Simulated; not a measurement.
# MoS2: a relaxation

Aim: relax the cell and atoms of MoS2.

Method: DFT PBE, scalar-relativistic, plane waves, PAW.

**Experimental background.**

“Pressure coefficients for direct optical transitions in MoS2, MoSe2, WS2, and WSe2 crystals and semiconductor to metal transitions”, 2016, pmc:4877596 quotes, for a bulk crystal of MoS2: lattice constant c 12.32 Å.

From “Multiwavelength excitation Raman Scattering Analysis of bulk and 2 dimensional MoS2: Vibrational properties of atomically thin MoS2 layers”, 2015, arxiv:1506.03228, for a bulk crystal of MoS2 at 300 K: band gap 1.3 eV (indirect).

The results are compared with them further down.

## 1. Starting point

It takes space group P6_3/mmc (No. 194, hexagonal). The conventional cell has a = 3.161 Å, b = 3.161 Å, c = 12.295 Å, α = 90.00°, β = 90.00°, γ = 120.00°. Mo (site symmetry -6m2) is surrounded by 6 S at 2.37 Å. Around S (site symmetry 3m) lie 3 Mo at 2.37 Å.

As a file:

```
CELL_PARAMETERS angstrom
3.16100 0.00000 0.00000
-1.58050 2.73751 0.00000
0.00000 0.00000 12.29500
ATOMIC_POSITIONS crystal
Mo 0.33333 0.66667 0.25000
Mo 0.66667 0.33333 0.75000
S 0.33333 0.66667 0.62750
S 0.66667 0.33333 0.12750
S 0.33333 0.66667 0.87250
S 0.66667 0.33333 0.37250
```

Source of the structure: the Crystallography Open Database.

## 2. A first look at the start

input.yaml

```yaml
crystal:
  lattice:
    - [3.1610016016, 0.0, 0.0]
    - [-1.5805008008, 2.7375076884, 0.0]
    - [0.0, 0.0, 12.295]
  atoms:
    - { symbol: Mo, position: [0.3333333333, 0.6666666667, 0.25], spin: 1.0 }
    - { symbol: Mo, position: [0.6666666667, 0.3333333333, 0.75], spin: 1.0 }
    - { symbol: S, position: [0.3333333333, 0.6666666667, 0.6275] }
    - { symbol: S, position: [0.6666666667, 0.3333333333, 0.1275] }
    - { symbol: S, position: [0.3333333333, 0.6666666667, 0.8725] }
    - { symbol: S, position: [0.6666666667, 0.3333333333, 0.3725] }
basis:
  ecutwfc: 420
kpoints:
  mp_grid: { grid: [6, 6, 2] }
hamiltonian:
  xc: pbe
scf:
  occupations: { method: gaussian, width: 0.1 }
  lower_state_search: "off"
output:
  forces: true
  stress: true
  eigenvalues: true
  populations: true
magnetization:
  spin_polarized: true
```

Started as:

```console
$ dft run input.yaml --threads 1 --pin off --max-ram 2560MiB --backend cpu --events-out ev --progress --plain --runs-dir out
```

What it wrote, shortened:

```text
Warning: RAYON_NUM_THREADS=1 ignored (pool sized by the plan → 1); use --threads N
[...]
Pseudopotentials: kind: paw
Pseudopotential: Mo, paw, valence charge 14, recommended cutoff 420 eV (normal), Mo.paw
Pseudopotential: S, paw, valence charge 6, recommended cutoff 420 eV (normal), S.paw
Functional definition: PBE
[...]
Crystal: 6 atoms, lattice volume = 106.392 Å³
Basis set: ecut = 420 eV, 2057 PW (Γ), exchange–correlation on 48×48×180 points (8 copies of the dense FFT grid, shifted against one another)
Bands: 33, of which v1, the nominal top of the filled ones, is band 26 counted from 1 (25 counted from 0)
Symmetry: 24 space group operations
Space group: P63/mmc (ITA 194), of the structure as read, at distance tolerance 4.7e-5 Å
Magnetic group: BNS 194.263 (UNI 1493), of the structure as read, at distance tolerance 4.7e-5 Å
k-points: 14 of 72
[...]
Starting moments: Σ|m| = 2 μB on 2 of 6 sites
[...]
SCF iter   1: F=—  HF=-13527.868072 eV  |F-HF|=—  |Δ(HF+E_count)|=         —  Δρ=6.56e-2 (↑6.56e-2 ↓3.20e-2)  dr2=1.19e1  dr2_m=7.48e-1  M=0.000 μB ∫|m|=0.429 μB  β_m=0.30  ethr=3.10e-3  ⟨swp⟩=6.5  Hψ=4036  notcnv=0
[...]
spin=Collinear: Resta preconditioning applied to the charge; magnetization (m = ρ↑ − ρ↓) channel mixes plain (no charge-response kernel on spin).
[...]
spin-set hold released at iteration 7 (site moments contracting): the magnetisation degrees of freedom join the quasi-Newton model from the next iteration; the mixer history was flushed
[...]
WARN: the starting moments were not kept: the SCF closed with an absolute magnetisation of 1.3e-5 μB, where they sum to 2 μB in size (2 sites). That is at most 0.1 of that sum. Measured as dr2_m measures the in/out step, that magnetisation stands 9.5e-12 eV from none, at or under the [...]
SCF converged after 14 iterations
Magnetization: -0.0000 μB (26.0000 up, 26.0000 down)
Absolute magnetization: 0.0000 μB (∫|ρ↑−ρ↓|, with the PAW one-centre terms)
Spin contamination: 0.0000 ħ² per cell (⟨S²⟩ above its minimum at these occupations)
Per-site moments (μB) at R_I (Å): [(-1.0584833019806825e-6, 0.9760741865090837), (-1.0584833019602834e-6, 0.9760741865090838), (1.1524363173734006e-6, 0.9760741865090838), (1.15243631732543e-6, 0.9760741865090837), (1.1524363173671376e-6, 0.9760741865090843), (1.1524363173115386e-6, [...]
Free energy (F): -13525.389520 eV
[...]
E sigma→0 (E₀):  -13525.389520 eV
Entropy (-TS):   -0.000000 eV (-0.000 meV/atom)
Fermi energy:    11.513818 eV
[...]
--- Forces (eV/Å), atoms counted from 1 ---
  atom   1  Mo    -0.00000000    -0.00000000     0.00000000
  atom   2  Mo     0.00000000     0.00000000     0.00000000
  atom   3  S      0.00000000     0.00000000    -1.22287744
  atom   4  S      0.00000000    -0.00000000    -1.22287744
  atom   5  S      0.00000000     0.00000000     1.22287744
  atom   6  S     -0.00000000    -0.00000000     1.22287744
[...]
--- Stress (GPa, compression-positive) ---
        6.649346       0.000000       0.000000
        0.000000       6.649346       0.000000
        0.000000       0.000000      13.366353
  P = ⅓ Tr σ = 8.8883 GPa (88.883 kbar)
--- Band table (eV; the first three rows and the last of 28) ---
[...]
--- Löwdin populations: 6 sites ---
  site symbol       q [e]    m [muB]
     0     Mo     13.7092    -0.0000
     1     Mo     13.7092    -0.0000
     2      S      6.0415     0.0000
     3      S      6.0415     0.0000
     4      S      6.0415     0.0000
     5      S      6.0415     0.0000
  spilling = 0.007990 (of n_electrons = 52.000000)
```

Run time: 26 s. Hardware: 1 thread of Intel Xeon at 2.50GHz (Skylake/Cascade Lake), shared host; peak memory 0.43 GiB.

Per atom:

| atom | Löwdin electrons |
| --- | --- |
| Mo1 | 13.71 |
| Mo2 | 13.71 |
| S3 | 6.04 |
| S4 | 6.04 |
| S5 | 6.04 |
| S6 | 6.04 |

The Löwdin counts miss 0.42 of the 52 electrons, which the atomic orbitals do not span, so they are no charges.

From the probe: pressure 8.9 GPa, largest force 1.22 eV/Å, gap on this mesh 0.71 eV. Stress or forces are large, so a loose relaxation on a coarse mesh comes first.

[end of part 1 of 2]
